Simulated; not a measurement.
# CoO: biaxial against axial strain, part 2 of 2

The task, for CoO: strain the cell in the xy plane and along z independently.

DFT PBEsol, scalar-relativistic, plane waves, PAW. The steps go on from the part before.

### Step 7. Point p = 0.000, q = -0.080

input.yaml

```yaml
crystal:
  lattice:
    - [3.0504927388, 0.0, 0.0]
    - [-1.5252463694, 2.6418042058, 0.0]
    - [0.0, 0.0, 4.8332584533]
  atoms:
    - { symbol: Co, position: [0.0, 0.0, 0.0094969459], spin: -2.08 }
    - { symbol: Co, position: [0.3333333333, 0.6666666667, 0.5095034253], spin: 2.08 }
    - { symbol: O, position: [0.0, 0.0, 0.3655057128], spin: 0.16 }
    - { symbol: O, position: [0.3333333333, 0.6666666667, 0.8654949159], spin: -0.16 }
basis:
  ecutwfc: 420
kpoints:
  mp_grid: { grid: [18, 18, 10] }
hamiltonian:
  xc: pbesol
scf:
  occupations: { method: gaussian, width: 0.15 }
output:
  forces: true
  stress: true
  eigenvalues: true
  populations: true
  write_density: true
  write_potential: true
  elf: true
  volumetric_format: npy
magnetization:
  spin_polarized: true
```

The run is started by

```bash
> dft run input.yaml --threads 2 --pin off --max-ram 5120MiB --backend cpu --events-out ev --progress --plain --runs-dir out
```

The log of the run:

```text
Warning: RAYON_NUM_THREADS=2 ignored (pool sized by the plan → 2); use --threads N
Engine: dft, x86_64-unknown-linux-gnu
Pseudopotentials: kind: paw
Pseudopotential: Co, paw, valence charge 17, recommended cutoff 420 eV (normal), Co.paw
Pseudopotential: O, paw, valence charge 6, recommended cutoff 420 eV (normal), O.paw
Functional definition: PBEsol
  exchange = pbesol_x
  correlation = pbesol_c
Crystal: 4 atoms, lattice volume = 38.950 Å³
Basis set: ecut = 420 eV, 761 PW (Γ), exchange–correlation on 48×48×72 points (8 copies of the dense FFT grid, shifted against one another)
Bands: 31, of which v1, the nominal top of the filled ones, is band 23 counted from 1 (22 counted from 0)
Symmetry: 6 space group operations
Space group: P3m1 (ITA 156), of the structure as read, at distance tolerance 3.4e-5 Å
Magnetic group: BNS 156.49 (UNI 1279), of the structure as read, at distance tolerance 3.4e-5 Å
k-points: 330 of 3240 (time reversal used)
Non-local potential: Co, projectors of the file, l = 0: 3, l = 1: 2, l = 2: 3, l = 3: 1
Non-local potential: O, projectors of the file, l = 0: 2, l = 1: 2, l = 2: 1
PAW form: soft (Blöchl's): semilocal exchange-correlation on the pseudo side does not see the compensation charge
PAW frozen core: Co, regenerated for the run's functional, and the local potential with it (the file was generated under x = pbe(κ = 0.804, μ = 0.2195149727645171), c = pbe(β = 0.06672455060314922))
PAW frozen core: O, regenerated for the run's functional, and the local potential with it (the file was generated under x = pbe(κ = 0.804, μ = 0.2195149727645171), c = pbe(β = 0.06672455060314922))
PAW one-centre angular grid: Co, 590 points (default); XC on 64 Gauss nodes
PAW one-centre angular grid: O, 110 points (default); XC on 64 Gauss nodes
Initial density: superposition of atomic densities (chi_scale 0.1, normalization cell, long waves kept (reshape's long-wave potential 0.00 eV rms))
Starting moments: Σ|m| = 4.48 μB on 4 of 4 sites
Initial wavefunctions: pseudopotential atomic-orbital guess
Functional: x = pbesol(κ = 0.804, μ = 0.12345679012345678), c = pbesol(β = 0.046)
SCF iter   1: F=—  HF=-11298.403656 eV  |F-HF|=—  |Δ(HF+E_count)|=         —  Δρ=1.10e-1 (↑1.10e-1 ↓1.10e-1)  dr2=1.13e1  dr2_m=9.46e-1  M=0.000 μB ∫|m|=2.943 μB  β_m=0.30  ethr=3.10e-3  ⟨swp⟩=5.1  Hψ=73640  notcnv=0  defer=494
Mixer restart at iter 1: flushing history
preconditioner: auto → Kerker (q_TF=auto, 2.805 Å⁻¹)  [metal: Δε(μ)=0.002 eV  Ē_g=11.552 eV  σ=0.150 eV  W_gap=0.01  n_scr=22 (ndim 8)  ℏωp=32.6 eV  f_vac=0.000  D(μ)=4.59/eV (n_scr^D=66)]
spin=Collinear: Kerker preconditioning applied to the charge; magnetization (m = ρ↑ − ρ↓) channel mixes plain (no charge-response kernel on spin).
SCF iter   2: F=—  HF=-11300.631432 eV  |F-HF|=—  |Δ(HF+E_count)|=    2.23e0  Δρ=5.26e-2 (↑5.26e-2 ↓5.26e-2)  dr2=2.47e0  dr2_m=3.62e-1  M=0.000 μB ∫|m|=3.069 μB  β_m=0.41  ethr=3.10e-3  ⟨swp⟩=4.0  Hψ=47406  notcnv=0  defer=1174
SCF iter   3: F=—  HF=-11303.389256 eV  |F-HF|=—  |Δ(HF+E_count)|=    2.76e0  Δρ=1.97e-2 (↑1.97e-2 ↓1.97e-2)  dr2=4.48e-1  dr2_m=1.70e-2  M=-0.000 μB ∫|m|=3.309 μB  β_m=0.54  ethr=3.10e-3  ⟨swp⟩=2.8  Hψ=37154  notcnv=0  defer=1194
SCF iter   4: F=—  HF=-11304.498686 eV  |F-HF|=—  |Δ(HF+E_count)|=    1.11e0  Δρ=1.81e-2 (↑1.81e-2 ↓1.80e-2)  dr2=2.03e-1  dr2_m=5.02e-2  M=-0.000 μB ∫|m|=3.538 μB  β_m=0.77  ethr=9.75e-4  ⟨swp⟩=2.8  Hψ=35482  notcnv=0  defer=1236
SCF iter   5: F=—  HF=-11304.694434 eV  |F-HF|=—  |Δ(HF+E_count)|=   1.96e-1  Δρ=1.29e-2 (↑1.29e-2 ↓1.29e-2)  dr2=1.15e-1  dr2_m=2.97e-2  M=0.000 μB ∫|m|=3.722 μB  β_m=0.86  ethr=4.41e-4  ⟨swp⟩=2.6  Hψ=35733  notcnv=0  defer=1236
SCF iter   6: F=—  HF=-11304.740958 eV  |F-HF|=—  |Δ(HF+E_count)|=   4.65e-2  Δρ=3.98e-3 (↑3.94e-3 ↓3.98e-3)  dr2=1.89e-2  dr2_m=2.22e-4  M=0.000 μB ∫|m|=3.825 μB  β_m=0.93  ethr=2.50e-4  ⟨swp⟩=2.0  Hψ=34404  notcnv=0  defer=1236
SCF iter   7: F=—  HF=-11304.739829 eV  |F-HF|=—  |Δ(HF+E_count)|=   1.13e-3  Δρ=1.89e-3 (↑1.89e-3 ↓1.60e-3)  dr2=1.44e-3  dr2_m=6.49e-4  M=0.001 μB ∫|m|=3.838 μB  β_m=0.96  ethr=4.11e-5  ⟨swp⟩=2.6  Hψ=35848  notcnv=0  defer=1236
SCF iter   8: F=—  HF=-11304.739885 eV  |F-HF|=—  |Δ(HF+E_count)|=   5.67e-5  Δρ=1.10e-3 (↑2.99e-4 ↓1.10e-3)  dr2=4.40e-4  dr2_m=7.86e-5  M=-0.001 μB ∫|m|=3.832 μB  β_m=0.88  ethr=3.13e-6  ⟨swp⟩=2.6  Hψ=32581  notcnv=0  defer=1236
SCF iter   9: F=—  HF=-11304.739896 eV  |F-HF|=—  |Δ(HF+E_count)|=   1.11e-5  Δρ=5.91e-4 (↑5.91e-4 ↓3.13e-4)  dr2=1.94e-4  dr2_m=8.89e-6  M=0.001 μB ∫|m|=3.830 μB  β_m=0.74  ethr=9.57e-7  ⟨swp⟩=2.7  Hψ=36257  notcnv=0  defer=1236
SCF iter  10: F=—  HF=-11304.739895 eV  |F-HF|=—  |Δ(HF+E_count)|=   9.86e-7  Δρ=2.11e-4 (↑2.11e-4 ↓2.06e-4)  dr2=3.85e-5  dr2_m=1.67e-6  M=0.000 μB ∫|m|=3.829 μB  β_m=0.81  ethr=4.23e-7  ⟨swp⟩=2.1  Hψ=25143  notcnv=0  defer=1236
SCF iter  11: F=—  HF=-11304.739817 eV  |F-HF|=—  |Δ(HF+E_count)|=   7.81e-5  Δρ=3.08e-5 (↑3.08e-5 ↓2.96e-5)  dr2=1.16e-6  dr2_m=1.73e-8  M=0.000 μB ∫|m|=3.827 μB  β_m=0.90  ethr=8.37e-8  ⟨swp⟩=2.1  Hψ=26564  notcnv=0  defer=1236
SCF iter  12: F=—  HF=-11304.739818 eV  |F-HF|=—  |Δ(HF+E_count)|=   2.96e-7  Δρ=1.81e-5 (↑8.21e-6 ↓1.81e-5)  dr2=1.43e-7  dr2_m=2.74e-8  M=0.000 μB ∫|m|=3.827 μB  β_m=0.95  ethr=2.52e-9  ⟨swp⟩=2.1  Hψ=34261  notcnv=0  defer=1236
SCF iter  13: F=—  HF=-11304.739818 eV  |F-HF|=—  |Δ(HF+E_count)|=   3.71e-8  Δρ=4.91e-6 (↑4.91e-6 ↓2.53e-6)  dr2=1.34e-8  dr2_m=1.84e-9  M=0.000 μB ∫|m|=3.827 μB  β_m=0.98  ethr=3.10e-10  ⟨swp⟩=2.1  Hψ=29186  notcnv=0  defer=1236
SCF iter  14: F=—  HF=-11304.739818 eV  |F-HF|=—  |Δ(HF+E_count)|=   3.83e-9  Δρ=5.23e-6 (↑5.23e-6 ↓2.42e-6)  dr2=1.71e-8  dr2_m=1.19e-9  M=0.000 μB ∫|m|=3.827 μB  β_m=0.98  ethr=2.91e-11  ⟨swp⟩=1.0  Hψ=20460  notcnv=0  defer=1236
SCF iter  15: F=-11304.739818 eV  HF=-11304.739818 eV  |F-HF|=1.49e-8  |Δ(HF+E_count)|=  3.42e-10  Δρ=4.45e-6 (↑3.55e-6 ↓4.45e-6)  dr2=1.78e-8  dr2_m=1.24e-9  M=0.000 μB ∫|m|=3.827 μB  ethr=2.91e-11  ⟨swp⟩=10.8  Hψ=124301  notcnv=0
SCF 1 converged in 15 iterations: F = -11304.739818 eV  dr2 = 1.78e-8
SCF converged after 15 iterations
Magnetization: 0.0001 μB (23.0000 up, 23.0000 down)
Absolute magnetization: 3.8275 μB (∫|ρ↑−ρ↓|, with the PAW one-centre terms)
Spin contamination: 1.6336 ħ² per cell (⟨S²⟩ above its minimum at these occupations)
Per-site moments (μB) at R_I (Å): [(-1.5681743807574238, 0.7097814826031879), (1.5681421353828695, 0.7097470385136937), (0.091207423503764, 0.7097814826031879), (-0.09118531829239292, 0.7097470385136937)]
Free energy (F): -11304.739818 eV
Harris-Foulkes:  -11304.739818 eV  (|F-HF|=1.49e-8)
Internal energy: -11304.687904 eV  (E = F + TS)
E sigma→0 (E₀):  -11304.713861 eV
Entropy (-TS):   -0.051914 eV (-12.979 meV/atom)
Fermi energy:    14.027113 eV
--- Per-component energies (eV) ---
  E_band       = -627.683076
  E_kinetic    = 1251.998970
  E_local      = -7320.822120  (includes V_loc(G=0)·N_el)
  E_nonlocal   = 1028.953174
  E_hartree    = 3029.676349
  E_xc         = -457.042277
  E_vxc        = -590.658075  (∫ρ·V_xc dr)
  E_paw        = -3277.522146  (= ΣΔE_a)
  E_vpaw       = -1056.515028  (= ΣTr[D̂ρ^β])
  E_aug_tail   = 0.004946  (compensation charges beyond the density's cutoff)
  E_ewald      = -5560.382213
  E_core_change = 0.447414  (= ΣΔE_core)
  E_smearing   = -0.051914  (= −TS)
  E_closure    = -0.000000  (closes the sum)
  Σ components = -11304.739818   (vs F -11304.739818, Δ=0.00e0)
--- Forces (eV/Å), atoms counted from 1 ---
  atom   1  Co     0.00000000     0.00000000    -1.82218619
  atom   2  Co    -0.00000000    -0.00000000    -1.82409570
  atom   3  O      0.00000000     0.00000000     1.82217177
  atom   4  O     -0.00000000    -0.00000000     1.82411165
  max |Σ_I F_I| component: 1.52e-6 eV/Å
--- Stress (GPa, compression-positive) ---
        7.464531      -0.000000       0.000000
       -0.000000       7.464531      -0.000000
        0.000000      -0.000000      44.873699
  P = ⅓ Tr σ = 19.9343 GPa (199.343 kbar)
--- Band table (eV; the first three rows and the last of 660) ---
  k-point 0 ↑: bands = ["-82.1168", "-80.0319", "-45.9069", "-45.3910", "-45.3910", "-43.7503", "-43.4177", "-43.4177", "-7.4875", "-6.4945", "5.6593", "6.6573", "7.0392", "7.0392", "7.7805", "7.7805", "11.6288", "11.6288", "11.9697", "12.6979", "12.6979", "14.1431", "14.1431", "14.2689", "16.0271", "16.0271", "16.0679", "20.1415", "22.4916", "28.5948", "28.5948"]
  k-point 1 ↑: bands = ["-82.1168", "-80.0319", "-45.9069", "-45.3910", "-45.3910", "-43.7504", "-43.4177", "-43.4177", "-7.4642", "-6.5184", "5.6515", "6.6066", "7.0434", "7.0434", "7.7658", "7.7658", "11.6473", "11.6473", "12.0600", "12.7102", "12.7102", "14.1501", "14.1501", "14.3322", "15.9975", "15.9975", "16.0904", "19.9168", "22.7054", "28.5764", "28.5764"]
  k-point 2 ↑: bands = ["-82.1168", "-80.0319", "-45.9068", "-45.3910", "-45.3910", "-43.7505", "-43.4177", "-43.4177", "-7.3967", "-6.5874", "5.6381", "6.4693", "7.0557", "7.0557", "7.7265", "7.7265", "11.6970", "11.6970", "12.3064", "12.7390", "12.7390", "14.1741", "14.1741", "14.4762", "15.9161", "15.9161", "16.1839", "19.3940", "23.2015", "28.0858", "28.5385"]
  k-point 329 ↓: bands = ["-82.1142", "-80.0293", "-45.9026", "-45.4152", "-45.4102", "-43.7462", "-43.4447", "-43.4391", "-6.4710", "-6.3038", "5.9505", "6.0117", "6.3263", "6.5805", "7.6461", "7.8631", "11.1009", "12.0274", "12.6215", "12.7624", "12.7934", "12.8548", "13.4044", "14.0259", "14.7827", "14.8902", "21.4141", "21.9202", "22.7165", "22.8909", "24.7664"]
--- Löwdin populations: 4 sites ---
  site symbol       q [e]    m [muB]
     0     Co     16.0541    -1.7334
     1     Co     16.0540     1.7335
     2      O      6.7717     0.1292
     3      O      6.7717    -0.1291
  spilling = 0.007578 (of n_electrons = 46.000000)
```

It took 35 s on 2 threads of Intel Xeon 6975P-C (Granite Rapids), shared host; peak memory 1 GiB.

Site by site:

```tsv
atom	moment in the atom's sphere (μB)	Löwdin electrons
Co1	-1.57	16.05
Co2	1.57	16.05
O3	0.09	6.77
O4	-0.09	6.77
```

The Löwdin counts miss 0.35 of the 46 electrons, which the atomic orbitals do not span, so they are no charges.

Density in a lattice plane of the grid's cell (edges 3.05 and 4.83 Å, at 0.667 of the third edge), which holds Co and O.

Ten even steps from '0' (0.07 e/Å³) to '9' (45.45 e/Å³):
```
0000000000000000
0000111100000000
0000111100000000
0000011000000000
0000000000000000
0000000000000000
0000000000000000
0000121100000000
0001476310000000
0002599410000000
0001354200000000
0000011000000000
0000000000000000
0000000000000000
0000000000000000
0000000000000000
0000000000000000
0000000000000000
0000000000000000
0000000000000000
```
Columns run along the first of these edges and rows up along the second, over one cell in 16 and 20 even steps from the bottom left corner. Atoms in the plane (fractional): Co at (0.33, 0.51), O at (0.33, 0.87).

ELF in the same plane.

Values, 12 rows by 8 columns:
```
0.21 0.77 0.70 0.59 0.81 0.38 0.14 0.17
0.31 0.79 0.62 0.46 0.79 0.52 0.12 0.11
0.22 0.58 0.75 0.76 0.67 0.34 0.09 0.07
0.12 0.15 0.20 0.21 0.17 0.14 0.09 0.07
0.12 0.27 0.70 0.78 0.40 0.15 0.13 0.13
0.13 0.33 0.93 0.97 0.56 0.14 0.22 0.28
0.23 0.22 0.57 0.66 0.32 0.14 0.44 0.51
0.34 0.12 0.14 0.14 0.12 0.21 0.50 0.55
0.23 0.11 0.08 0.08 0.09 0.16 0.31 0.34
0.12 0.09 0.06 0.06 0.08 0.11 0.13 0.13
0.13 0.15 0.26 0.29 0.18 0.12 0.13 0.13
0.13 0.44 0.76 0.78 0.63 0.15 0.15 0.18
```
Columns run along the first of these edges and rows up along the second, over one cell in 8 and 12 even steps from the bottom left corner. Atoms in the plane (fractional): Co at (0.33, 0.51), O at (0.33, 0.87).

Both are smooth fields of the valence electrons: close to the nuclei they are not physical.

Spin density (up less down) in a lattice plane of the grid's cell (edges 3.05 and 4.83 Å, at 0.667 of the third edge), which holds Co and O.

Values in e/Å³, 12 rows by 8 columns:
```
 0.00 -0.01 -0.15 -0.20 -0.04  0.00 -0.01 -0.01
 0.00 -0.02 -0.10 -0.10 -0.05  0.00  0.00  0.00
 0.00 -0.01 -0.03 -0.04 -0.02  0.00  0.00  0.00
 0.01  0.03  0.12  0.17  0.05  0.02  0.00  0.00
 0.03  0.21  1.23  2.10  0.33  0.06  0.01  0.00
 0.03  0.33  3.12  5.29  0.70  0.08  0.00  0.00
 0.00  0.10  0.83  1.26  0.24  0.02  0.00  0.00
 0.00  0.02  0.14  0.18  0.05  0.00  0.00  0.01
 0.00  0.01  0.03  0.03  0.01  0.00  0.00  0.00
-0.01  0.00  0.01  0.01  0.00  0.00 -0.02 -0.03
-0.04  0.00  0.01  0.01  0.00 -0.02 -0.08 -0.11
-0.04  0.00 -0.01 -0.02  0.00 -0.01 -0.08 -0.10
```
Columns run along the first of these edges and rows up along the second, over one cell in 8 and 12 even steps from the bottom left corner. Atoms in the plane (fractional): Co at (0.33, 0.51), O at (0.33, 0.87).

Maxima of ELF outside the ion cores: 0.83 on the O–Co line, 0.6 Å from O; 0.82 in the shell around O, 0.6 Å from O.

### Step 8. At p = 0.000, q = 0.080

input.yaml: that of step 7 with these lines changed.

```diff
@@ -4,3 +4,3 @@
     - [-1.5252463694, 2.6418042058, 0.0]
-    - [0.0, 0.0, 4.8332584533]
+    - [0.0, 0.0, 5.6738251409]
   atoms:
@@ -23,6 +23,2 @@
   populations: true
-  write_density: true
-  write_potential: true
-  elf: true
-  volumetric_format: npy
 magnetization:
```

The run is started by

```bash
> dft run input.yaml --threads 2 --pin off --max-ram 5120MiB --backend cpu --events-out ev --progress --plain --runs-dir out
```

The log of the run, cut to the lines that bear on the results:

```text
Warning: RAYON_NUM_THREADS=2 ignored (pool sized by the plan → 2); use --threads N
[...]
[... 4 set-up lines as earlier in the session ...]
[...]
Crystal: 4 atoms, lattice volume = 45.724 Å³
Basis set: ecut = 420 eV, 883 PW (Γ), exchange–correlation on 48×48×80 points (8 copies of the dense FFT grid, shifted against one another)
Bands: 31, of which v1, the nominal top of the filled ones, is band 23 counted from 1 (22 counted from 0)
[... 1 set-up line as earlier in the session ...]
Space group: P3m1 (ITA 156), of the structure as read, at distance tolerance 3.6e-5 Å
Magnetic group: BNS 156.49 (UNI 1279), of the structure as read, at distance tolerance 3.6e-5 Å
k-points: 330 of 3240 (time reversal used)
[...]
Free energy (F): -11304.911655 eV
[...]
E sigma→0 (E₀):  -11304.878899 eV
Entropy (-TS):   -0.065512 eV (-16.378 meV/atom)
Fermi energy:    10.989959 eV
[...]
--- Forces (eV/Å), atoms counted from 1 ---
  atom   1  Co     0.00000000    -0.00000000     0.44691081
  atom   2  Co     0.00000000     0.00000000     0.44658198
  atom   3  O      0.00000000     0.00000000    -0.44703689
  atom   4  O      0.00000000    -0.00000000    -0.44645695
[...]
--- Stress (GPa, compression-positive) ---
       -6.005234       0.000000       0.000000
       -0.000000      -6.005234      -0.000000
        0.000000      -0.000000     -20.394629
  P = ⅓ Tr σ = -10.8017 GPa (-108.017 kbar)
--- Band table (eV; the first three rows and the last of 660) ---
[...]
--- Löwdin populations: 4 sites ---
  site symbol       q [e]    m [muB]
     0     Co     15.9785    -2.2065
     1     Co     15.9785     2.2065
     2      O      6.8576     0.2698
     3      O      6.8576    -0.2698
  spilling = 0.007128 (of n_electrons = 46.000000)
```

Wall time 37 s (2 threads of Intel Xeon 6975P-C (Granite Rapids), shared host); peak memory 1 GiB.

### Step 9. Point p = 0.080, q = -0.080

input.yaml: that of step 8 with these lines changed.

```diff
@@ -2,5 +2,5 @@
   lattice:
-    - [3.0504927388, 0.0, 0.0]
-    - [-1.5252463694, 2.6418042058, 0.0]
-    - [0.0, 0.0, 5.6738251409]
+    - [3.2945321579, 0.0, 0.0]
+    - [-1.6472660789, 2.8531485423, 0.0]
+    - [0.0, 0.0, 4.8332584533]
   atoms:
```

The run is started by

```bash
> dft run input.yaml --threads 2 --pin off --max-ram 5120MiB --backend cpu --events-out ev --progress --plain --runs-dir out
```

The log of the run, cut to the lines that bear on the results:

```text
[...]
SCF converged after 16 iterations
Magnetization: 0.0000 μB (23.0000 up, 23.0000 down)
Absolute magnetization: 4.5366 μB (∫|ρ↑−ρ↓|, with the PAW one-centre terms)
Spin contamination: 2.1963 ħ² per cell (⟨S²⟩ above its minimum at these occupations)
Per-site moments (μB) at R_I (Å): [(-1.846550065585415, 0.7097814826031879), (1.8464749071915245, 0.7097470385136937), (0.08653236188011923, 0.7097814826031879), (-0.08650502222967552, 0.7097470385136937)]
Free energy (F): -11304.531617 eV
[...]
E sigma→0 (E₀):  -11304.517490 eV
Entropy (-TS):   -0.028255 eV (-7.064 meV/atom)
Fermi energy:    11.388980 eV
[...]
--- Forces (eV/Å), atoms counted from 1 ---
  atom   1  Co    -0.00000000    -0.00000000    -2.38425073
  atom   2  Co    -0.00000000     0.00000000    -2.38623750
  atom   3  O      0.00000000    -0.00000000     2.38413587
  atom   4  O      0.00000000     0.00000000     2.38636145
[...]
--- Stress (GPa, compression-positive) ---
      -14.468998      -0.000000       0.000000
       -0.000000     -14.468998       0.000000
        0.000000       0.000000      27.405990
  P = ⅓ Tr σ = -0.5107 GPa (-5.107 kbar)
--- Band table (eV; the first three rows and the last of 660) ---
[...]
--- Löwdin populations: 4 sites ---
  site symbol       q [e]    m [muB]
     0     Co     16.0053    -2.0905
     1     Co     16.0053     2.0904
     2      O      6.8379     0.1071
     3      O      6.8379    -0.1071
  spilling = 0.006820 (of n_electrons = 46.000000)
```

Run time: 37 s. Hardware: 2 threads of Intel Xeon 6975P-C (Granite Rapids), shared host; peak memory 1.1 GiB.

### Step 10. Point p = 0.080, q = 0.000

input.yaml: that of step 9 with these lines changed.

```diff
@@ -4,3 +4,3 @@
     - [-1.6472660789, 2.8531485423, 0.0]
-    - [0.0, 0.0, 4.8332584533]
+    - [0.0, 0.0, 5.2535417971]
   atoms:
```

The run is started by

```bash
> dft run input.yaml --threads 2 --pin off --max-ram 5120MiB --backend cpu --events-out ev --progress --plain --runs-dir out
```

The log of the run, cut to the lines that bear on the results:

```text
[...]
SCF converged after 15 iterations
Magnetization: 0.0001 μB (23.0000 up, 23.0000 down)
Absolute magnetization: 5.0010 μB (∫|ρ↑−ρ↓|, with the PAW one-centre terms)
Spin contamination: 2.4895 ħ² per cell (⟨S²⟩ above its minimum at these occupations)
Per-site moments (μB) at R_I (Å): [(-2.085947149097417, 0.771501611530312), (2.085928066800422, 0.7714641723026007), (0.13020272373408504, 0.771501611530312), (-0.1301798881346786, 0.7714641723026007)]
Free energy (F): -11304.709087 eV
[...]
E sigma→0 (E₀):  -11304.698376 eV
Entropy (-TS):   -0.021421 eV (-5.355 meV/atom)
Fermi energy:    9.975021 eV
[...]
--- Forces (eV/Å), atoms counted from 1 ---
  atom   1  Co    -0.00000000    -0.00000000    -0.59447776
  atom   2  Co    -0.00000000     0.00000000    -0.59536463
  atom   3  O      0.00000000    -0.00000000     0.59441206
  atom   4  O      0.00000000     0.00000000     0.59544084
[...]
--- Stress (GPa, compression-positive) ---
      -17.627893      -0.000000      -0.000000
       -0.000000     -17.627893      -0.000000
       -0.000000       0.000000      -8.730389
  P = ⅓ Tr σ = -14.6621 GPa (-146.621 kbar)
--- Band table (eV; the first three rows and the last of 660) ---
[...]
--- Löwdin populations: 4 sites ---
  site symbol       q [e]    m [muB]
     0     Co     15.9662    -2.2758
     1     Co     15.9662     2.2758
     2      O      6.8859     0.1743
     3      O      6.8859    -0.1743
  spilling = 0.006432 (of n_electrons = 46.000000)
```

Run time: 36 s. Hardware: 2 threads of Intel Xeon 6975P-C (Granite Rapids), shared host; peak memory 1 GiB.

### Step 11. Results of the scan

Energy above the undisturbed cell in meV/atom; points alike by symmetry are filled in, and a dash was not computed:

| p \ q | -0.080 | -0.040 | 0.000 | 0.040 | 0.080 |
| --- | --- | --- | --- | --- | --- |
| -0.080 | 356.0 | – | 129.9 | – | 75.2 |
| -0.040 | – | – | – | – | – |
| 0.000 | 104.1 | – | 0.0 | – | 61.1 |
| 0.040 | – | – | – | – | – |
| 0.080 | 156.1 | – | 111.8 | – | – |

Pressure in GPa:

```
 p \ q  -0.080  -0.040  0.000  0.040  0.080
-0.080    62.3       –   24.8      –    2.7
-0.040       –       –      –      –      –
 0.000    19.9       –   -0.1      –  -10.8
 0.040       –       –      –      –      –
 0.080    -0.5       –  -14.7      –      –
```

### Step 12. Results

What follows sums up all 2 parts.

| quantity | value |
| --- | --- |
| highest point | 356.0 meV/atom at (p, q) = (-0.080, -0.080) |
| lowest point away from the origin | 61.1 meV/atom at (0.000, 0.080) |

**Reading.** The undisturbed cell is the lowest computed point.
